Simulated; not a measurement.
Runs of the program on CS2. It takes space group Cmce (No. 64, orthorhombic). The conventional cell has a = 7.292 Å, b = 5.989 Å, c = 9.851 Å, α = 90.00°, β = 90.00°, γ = 90.00°. S (site symmetry m) has 1 C at 1.56 Å as nearest neighbours. C (site symmetry 2/m) has 2 S at 1.56 Å as nearest neighbours. The cell comes from a database or a generator and needn't be the stable form of this composition.

```csv
level,gap on the mesh (eV),pressure (GPa),relaxed volume (Å³/atom)
PBE,3.41,0.0,36.87
PBE+D4,2.90,0.0,25.57
PBE+D3(BJ)-ATM,2.93,0.0,26.02
PBE+D3(BJ),(b),0.0,(a)
```

Alike in all rows: task relaxation of cell and atoms; potentials or basis built-in PAW; no spin polarisation; cell relaxed; k mesh 6 × 6 × 3; cutoff (eV) 420; smearing fermi-dirac 0.05 eV.

Q: Estimate the missing entries.

A: (a) 25.67; (b) 2.89.

Caveats: odd divisions of the mesh miss points on the zone boundary, where band edges often lie, so the gap on the mesh can be too wide; the plane-wave basis is chosen anew once the cell has moved, so the energies of steps on either side of that aren't comparable; the volume moved by over 15 % (some runs).

A k mesh can miss the band edges.

Time and hardware: 4 timed runs behind this (inputs of 6 atoms) took 25 to 61 s of wall time each, on 2 threads of Arm Neoverse V2. Among them: PBE cell relaxation, 25 s; PBE+D3(BJ) cell relaxation, 48 s; PBE+D4 cell relaxation, 52 s. This isn't a like-for-like benchmark. The hosts were shared, and the program was a development build.
